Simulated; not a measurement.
# C2H6ClF3O2W: one molecule under many settings

How do the results and run time of C2H6ClF3O2W respond when the settings are drawn wide?

Computed with an electronic-structure code, Gaussian basis. Level: the settings change from run to run.

1 further run of the same task is left out (for a known fault of the program). Runs told in other sessions of the task aren't counted.

## 1. The molecule

The structure was relaxed beforehand with PBE0-D4 in a triple-zeta def2 set. W takes a core potential in def2 sets; no spin-orbit term is included.

SMILES `C[O][W]([F])([F])([F])([Cl])[O]C`, 15 atoms, charge 0, spin multiplicity 1.

Atoms are counted from 1 here; the program's logs count them from 0.

Bond lengths: C1–O2 1.397 Å, C1–H10 1.094 Å, C1–H11 1.093 Å, C1–H12 1.091 Å, O2–W3 1.826 Å, W3–F4 1.863 Å, W3–F5 1.870 Å, W3–F6 1.870 Å, W3–Cl7 2.337 Å, W3–O8 1.826 Å, O8–C9 1.397 Å, C9–H13 1.091 Å, C9–H14 1.093 Å, C9–H15 1.094 Å. Angles: O2–C1–H10 108.4°, O2–C1–H11 109.4°, O2–C1–H12 109.1°, H10–C1–H11 109.5°, H10–C1–H12 110.0°, H11–C1–H12 110.3°, C1–O2–W3 145.0°, O2–W3–F4 93.4°, O2–W3–F5 88.8°, O2–W3–F6 173.0°, O2–W3–Cl7 89.4°, O2–W3–O8 97.4°, F4–W3–F5 89.2°, F4–W3–F6 89.2°, F4–W3–Cl7 175.8°, F4–W3–O8 93.4°, F5–W3–F6 84.8°, F5–W3–Cl7 87.7° and more.

## 2. PBE-QIDH/def2-mTZVPP

Options: high accuracy.

in.yaml

```yaml
crystal:
  periodic: [false, false, false]
  atoms:
    - {symbol: C, position_ang: [2.071598, 0.071989, -1.834331]}
    - {symbol: O, position_ang: [0.852910, -0.161239, -1.191593]}
    - {symbol: W, position_ang: [-0.512010, 0.603866, -0.250208]}
    - {symbol: F, position_ang: [-1.788347, 0.175141, -1.538357]}
    - {symbol: F, position_ang: [-0.181041, 2.209347, -1.149388]}
    - {symbol: F, position_ang: [-1.809259, 1.585939, 0.670736]}
    - {symbol: Cl, position_ang: [1.027016, 1.300408, 1.365306]}
    - {symbol: O, position_ang: [-0.918848, -0.840705, 0.789944]}
    - {symbol: C, position_ang: [-1.388294, -1.258177, 2.038109]}
    - {symbol: H, position_ang: [2.838766, 0.237351, -1.072061]}
    - {symbol: H, position_ang: [1.985920, 0.959987, -2.465606]}
    - {symbol: H, position_ang: [2.329409, -0.798353, -2.439176]}
    - {symbol: H, position_ang: [-1.623524, -2.322386, 1.994284]}
    - {symbol: H, position_ang: [-2.279810, -0.683882, 2.302204]}
    - {symbol: H, position_ang: [-0.604485, -1.079285, 2.780138]}
basis:
  gaussian: {orbitals: def2-mTZVPP}
hamiltonian: {xc: {name: PBE-QIDH}}
accuracy: high
output: {forces: true}
```

Started as:

```sh
$ dft run in.yaml --threads 4 --pin off --events-out ev --progress --plain --max-ram 46080MiB --backend cpu
```

Standard output, cut to the lines that bear on the results:

```text
Functional definition: PBE-QIDH
  name "PBE-QIDH"
  cite "Brémond, Sancho-García, Pérez-Jiménez & Adamo, J. Chem. Phys. 141, 031101 (2014) doi:10.1063/1.4890314"
  cite "Perdew, Burke & Ernzerhof, Phys. Rev. Lett. 77, 3865 (1996) doi:10.1103/PhysRevLett.77.3865"
[...]
5255 factors; integrals over basis functions are off by at most 6.0e-8 eV
[...]
mean field -28727.39975372 eV, -1055.7124688184 hartree, gradient 6.0e-8 eV, S^2 0.000000; 0 other end points of the search recorded, 0 dependent functions left out
12 core orbitals not correlated: weight in the atoms' cores, before any rotation towards them, 1.000 or more for the frozen orbitals, at most 0.000 for the correlated occupied ones
reference -28727.39975524 eV, -1055.7124688741 hartree; 34, 34 occupied and 205, 205 virtual orbitals, 5255 factors
second order -59.70604317 eV of doubles, -0.00000000 eV of singles
[...]
Total energy: -28747.30176963 eV, -1056.4438544129 hartree
Atom 0 at     2.071598     0.071989    -1.834331 Å, force     0.340857     0.097526    -0.157211 eV/Å
Atom 1 at     0.852910    -0.161239    -1.191593 Å, force     0.082888    -0.136509    -0.081292 eV/Å
Atom 2 at    -0.512010     0.603866    -0.250208 Å, force    -0.023975    -0.292740    -0.121989 eV/Å
Atom 3 at    -1.788347     0.175141    -1.538357 Å, force    -0.143185    -0.027592    -0.137478 eV/Å
Atom 4 at    -0.181041     2.209347    -1.149388 Å, force     0.045232     0.290752    -0.160672 eV/Å
Atom 5 at    -1.809259     1.585939     0.670736 Å, force    -0.235628     0.183395     0.152589 eV/Å
Atom 6 at     1.027016     1.300408     1.365306 Å, force     0.251030     0.108191     0.261970 eV/Å
Atom 7 at    -0.918848    -0.840705     0.789944 Å, force    -0.018679    -0.175690     0.031672 eV/Å
Atom 8 at    -1.388294    -1.258177     2.038109 Å, force    -0.120797    -0.080104     0.359906 eV/Å
Atom 9 at     2.838766     0.237351    -1.072061 Å, force    -0.158932    -0.035029    -0.093715 eV/Å
Atom 10 at     1.985920     0.959987    -2.465606 Å, force    -0.035679    -0.141531     0.116262 eV/Å
Atom 11 at     2.329409    -0.798353    -2.439176 Å, force    -0.077889     0.122313     0.109001 eV/Å
Atom 12 at    -1.623524    -2.322386     1.994284 Å, force     0.048329     0.171561    -0.033747 eV/Å
Atom 13 at    -2.279810    -0.683882     2.302204 Å, force     0.148514    -0.070105    -0.088569 eV/Å
Atom 14 at    -0.604485    -1.079285     2.780138 Å, force    -0.102086    -0.014439    -0.156728 eV/Å
Dipole moment:     0.409769    -0.860562     0.071685 e Å
```

It took 85 s on 4 threads of AMD EPYC 7R13, shared host; peak memory 2.7 GiB.

Largest force 0.388 eV/Å, dipole 4.59 D.

## 3. wPBEh/ANO-RCC-VTZP

Options: multiplicity 3, atoms shaken by 0.15 Å.

in.yaml

```yaml
crystal:
  periodic: [false, false, false]
  atoms:
    - {symbol: C, position_ang: [1.941263, 0.271112, -1.655968]}
    - {symbol: O, position_ang: [0.633406, -0.186046, -1.336113]}
    - {symbol: W, position_ang: [-0.450468, 0.809128, -0.204550]}
    - {symbol: F, position_ang: [-2.042976, 0.177002, -1.590063]}
    - {symbol: F, position_ang: [-0.301644, 1.967131, -1.550038]}
    - {symbol: F, position_ang: [-1.810571, 1.813545, 0.644585]}
    - {symbol: Cl, position_ang: [0.805684, 1.147652, 1.386311]}
    - {symbol: O, position_ang: [-1.075545, -0.612911, 0.749153]}
    - {symbol: C, position_ang: [-1.376524, -1.141357, 2.096618]}
    - {symbol: H, position_ang: [3.072244, 0.431121, -1.016390]}
    - {symbol: H, position_ang: [2.283614, 0.939024, -2.658373]}
    - {symbol: H, position_ang: [2.260404, -0.763194, -2.519007]}
    - {symbol: H, position_ang: [-1.559252, -2.474686, 1.918761]}
    - {symbol: H, position_ang: [-2.300787, -0.724975, 2.188268]}
    - {symbol: H, position_ang: [-0.538057, -0.822727, 2.968199]}
basis:
  gaussian: {orbitals: ANO-RCC-VTZP}
magnetization: {spin_polarized: true, initial_magnetization: 2}
hamiltonian: {xc: {name: wPBEh}}
output: {forces: true}
```

Started as:

```sh
$ dft run in.yaml --threads 4 --pin off --events-out ev --progress --plain --max-ram 46080MiB --backend cuda --devices 0, --max-vram 37GiB
```

Standard output, cut to the lines that bear on the results:

```text
Functional definition: wPBEh
  name "wPBEh"
  cite "Heyd, Scuseria & Ernzerhof, J. Chem. Phys. 118, 8207 (2003) doi:10.1063/1.1564060"
  cite "Krukau, Vydrov, Izmaylov & Scuseria, J. Chem. Phys. 125, 224106 (2006) doi:10.1063/1.2404663"
  cite "Heyd & Scuseria, J. Chem. Phys. 120, 7274 (2004) doi:10.1063/1.1668634"
  cite "Ernzerhof & Perdew, J. Chem. Phys. 109, 3313 (1998) doi:10.1063/1.476928"
  cite "Perdew, Burke & Ernzerhof, Phys. Rev. Lett. 77, 3865 (1996) doi:10.1103/PhysRevLett.77.3865"
  parent pbe
[...]
3508 factors; their error is unknown
166 factors; integrals over basis functions are off by at most 1.0e-6 eV
[...]
mean field -466305.09636548 eV, -17136.3962184849 hartree, gradient 2.5e-6 eV, S^2 2.012275; 9 other end points of the search recorded, 0 dependent functions left out
[...]
Atom 5 at    -1.810571     1.813545     0.644585 Å, force    -0.364900     0.940488     0.084568 eV/Å
Atom 6 at     0.805684     1.147652     1.386311 Å, force     4.664455     1.748295     4.402894 eV/Å
Atom 7 at    -1.075545    -0.612911     0.749153 Å, force    -0.213389    -3.038563     2.394979 eV/Å
Atom 8 at    -1.376524    -1.141357     2.096618 Å, force     3.598508    -3.409368    -1.792414 eV/Å
Atom 9 at     3.072244     0.431121    -1.016390 Å, force    -4.262818    -0.545668    -0.602918 eV/Å
Atom 10 at     2.283614     0.939024    -2.658373 Å, force    -2.257633    -0.977900     2.318427 eV/Å
Atom 11 at     2.260404    -0.763194    -2.519007 Å, force    -0.337362     2.328450     2.332844 eV/Å
Atom 12 at    -1.559252    -2.474686     1.918761 Å, force     0.876967     4.306633     0.875480 eV/Å
Atom 13 at    -2.300787    -0.724975     2.188268 Å, force    -2.724995     1.024647     1.342820 eV/Å
Atom 14 at    -0.538057    -0.822727     2.968199 Å, force    -2.289485    -0.908842    -2.654960 eV/Å
Dipole moment:     1.300174    -0.535253     0.311383 e Å
```

Run time: 48 s. Hardware: 1 × H100 (card shared with other runs) with 4 threads of AMD EPYC 7R13, shared host; peak host memory 2.3 GiB.

Largest force 8.515 eV/Å, dipole 6.92 D, ⟨S²⟩ 2.012.

## 4. PBE-QIDH/def2-mTZVP

Options: charge -1, multiplicity 2, atoms shaken by 0.08 Å.

in.yaml

```yaml
crystal:
  periodic: [false, false, false]
  atoms:
    - {symbol: C, position_ang: [2.243071, 0.060045, -1.814750]}
    - {symbol: O, position_ang: [1.004780, -0.234306, -1.021988]}
    - {symbol: W, position_ang: [-0.442932, 0.617955, -0.179968]}
    - {symbol: F, position_ang: [-1.849697, 0.204848, -1.560415]}
    - {symbol: F, position_ang: [-0.127762, 2.218417, -1.133390]}
    - {symbol: F, position_ang: [-1.706925, 1.608861, 0.755457]}
    - {symbol: Cl, position_ang: [1.045609, 1.226971, 1.325191]}
    - {symbol: O, position_ang: [-0.885001, -0.792061, 0.849557]}
    - {symbol: C, position_ang: [-1.291436, -1.308358, 2.106076]}
    - {symbol: H, position_ang: [2.918430, 0.222180, -1.106465]}
    - {symbol: H, position_ang: [1.949750, 0.997435, -2.382111]}
    - {symbol: H, position_ang: [2.313036, -1.030953, -2.409647]}
    - {symbol: H, position_ang: [-1.597971, -2.320441, 2.056709]}
    - {symbol: H, position_ang: [-2.350755, -0.740145, 2.276858]}
    - {symbol: H, position_ang: [-0.574436, -1.132777, 2.837708]}
basis:
  gaussian: {orbitals: def2-mTZVP}
total_charge: -1
magnetization: {spin_polarized: true, initial_magnetization: 1}
hamiltonian: {xc: {name: PBE-QIDH}}
```

Started as:

```sh
$ dft run in.yaml --threads 4 --pin off --events-out ev --progress --plain --max-ram 46080MiB --backend cpu
```

Standard output, cut to the lines that bear on the results:

```text
Functional definition: PBE-QIDH
  name "PBE-QIDH"
  cite "Brémond, Sancho-García, Pérez-Jiménez & Adamo, J. Chem. Phys. 141, 031101 (2014) doi:10.1063/1.4890314"
  cite "Perdew, Burke & Ernzerhof, Phys. Rev. Lett. 77, 3865 (1996) doi:10.1103/PhysRevLett.77.3865"
[...]
2025 factors; integrals over basis functions are off by at most 9.6e-4 eV
[...]
mean field -28727.27385064 eV, -1055.7078419655 hartree, gradient 5.6e-6 eV, S^2 0.753500; 6 other end points of the search recorded, 0 dependent functions left out
12 core orbitals not correlated: weight in the atoms' cores, before any rotation towards them, 1.000 or more for the frozen orbitals, at most 0.000 for the correlated occupied ones
reference -28727.27386772 eV, -1055.7078425932 hartree; 35, 34 occupied and 172, 173 virtual orbitals, 2025 factors
second order -54.32010709 eV of doubles, -0.00000000 eV of singles
Total energy: -28745.38057009 eV, -1056.3732516319 hartree
```

Wall time 45 s (4 threads of AMD EPYC 7R13, shared host); peak memory 1.4 GiB.

⟨S²⟩ 0.753.

## 5. wB97X/def2-TZVPD

Set apart from the defaults: unrestricted orbitals, atoms shaken by 0.03 Å.

in.yaml

```yaml
crystal:
  periodic: [false, false, false]
  atoms:
    - {symbol: C, position_ang: [2.056761, 0.054721, -1.805238]}
    - {symbol: O, position_ang: [0.861022, -0.146554, -1.230546]}
    - {symbol: W, position_ang: [-0.539100, 0.561993, -0.256489]}
    - {symbol: F, position_ang: [-1.788907, 0.170897, -1.497781]}
    - {symbol: F, position_ang: [-0.253155, 2.205416, -1.155648]}
    - {symbol: F, position_ang: [-1.815264, 1.574029, 0.645929]}
    - {symbol: Cl, position_ang: [1.006886, 1.351230, 1.372620]}
    - {symbol: O, position_ang: [-0.936748, -0.908688, 0.801580]}
    - {symbol: C, position_ang: [-1.375626, -1.182574, 1.992901]}
    - {symbol: H, position_ang: [2.776910, 0.185060, -1.091546]}
    - {symbol: H, position_ang: [1.953841, 0.983728, -2.513316]}
    - {symbol: H, position_ang: [2.335944, -0.778032, -2.399111]}
    - {symbol: H, position_ang: [-1.627986, -2.351154, 2.021471]}
    - {symbol: H, position_ang: [-2.281682, -0.711052, 2.274408]}
    - {symbol: H, position_ang: [-0.637410, -1.094667, 2.769364]}
basis:
  gaussian: {orbitals: def2-TZVPD}
magnetization: {spin_polarized: true, initial_magnetization: 0}
hamiltonian: {xc: {name: wB97X}}
output: {forces: true}
```

Started as:

```sh
$ dft run in.yaml --threads 4 --pin off --events-out ev --progress --plain --max-ram 46080MiB --backend cuda --devices 0, --max-vram 37GiB
```

Standard output, cut to the lines that bear on the results:

```text
Functional definition: wB97X
  name "wB97X"
  cite "Chai & Head-Gordon, J. Chem. Phys. 128, 084106 (2008) doi:10.1063/1.2834918"
  cite "Becke, J. Chem. Phys. 107, 8554 (1997) doi:10.1063/1.475007"
[...]
  # The coefficients of nought are those of the uniform gas.
[...]
      + exact_x_lr(omega)
[...]
      + integral(e_c_pw_opposite_spin*poly(b97_u_opposite, 1, cos1, cos2, cos3, cos4))
2288 factors; their error is unknown
691 factors; integrals over basis functions are off by at most 3.2e-5 eV
[...]
mean field -28774.79335250 eV, -1057.4541514488 hartree, gradient 5.5e-5 eV, S^2 0.000000; 0 other end points of the search recorded, 0 dependent functions left out
[...]
reference -28774.79328391 eV, -1057.4541489282 hartree; 46, 46 occupied and 371, 371 virtual orbitals, 2288 factors
Total energy: -28774.79328391 eV, -1057.4541489282 hartree
[...]
Atom 5 at    -1.815264     1.574029     0.645929 Å, force    -0.158255    -0.218801     0.283888 eV/Å
Atom 6 at     1.006886     1.351230     1.372620 Å, force    -0.269613    -0.350769    -0.290183 eV/Å
Atom 7 at    -0.936748    -0.908688     0.801580 Å, force     1.730755     2.241283    -4.119555 eV/Å
Atom 8 at    -1.375626    -1.182574     1.992901 Å, force    -1.622611    -5.410138     3.476277 eV/Å
Atom 9 at     2.776910     0.185060    -1.091546 Å, force     2.022460     0.725653     2.012574 eV/Å
Atom 10 at     1.953841     0.983728    -2.513316 Å, force     0.531813    -1.508455     1.309810 eV/Å
Atom 11 at     2.335944    -0.778032    -2.399111 Å, force     0.158193    -0.963147    -0.733295 eV/Å
Atom 12 at    -1.627986    -2.351154     2.021471 Å, force     0.347636     2.203827     0.026361 eV/Å
Atom 13 at    -2.281682    -0.711052     2.274408 Å, force    -0.918721     0.974360     0.149904 eV/Å
Atom 14 at    -0.637410    -1.094667     2.769364 Å, force     0.620114     0.556764     0.358044 eV/Å
Dipole moment:     0.277641    -0.802180    -0.085272 e Å
```

Run time: 10 s. Hardware: 1 × H100 (card shared with other runs) with 4 threads of AMD EPYC 7R13, shared host; peak host memory 1.4 GiB.

Largest force 6.632 eV/Å, dipole 4.10 D, ⟨S²⟩ 0.000.

[end of part 1 of 2]
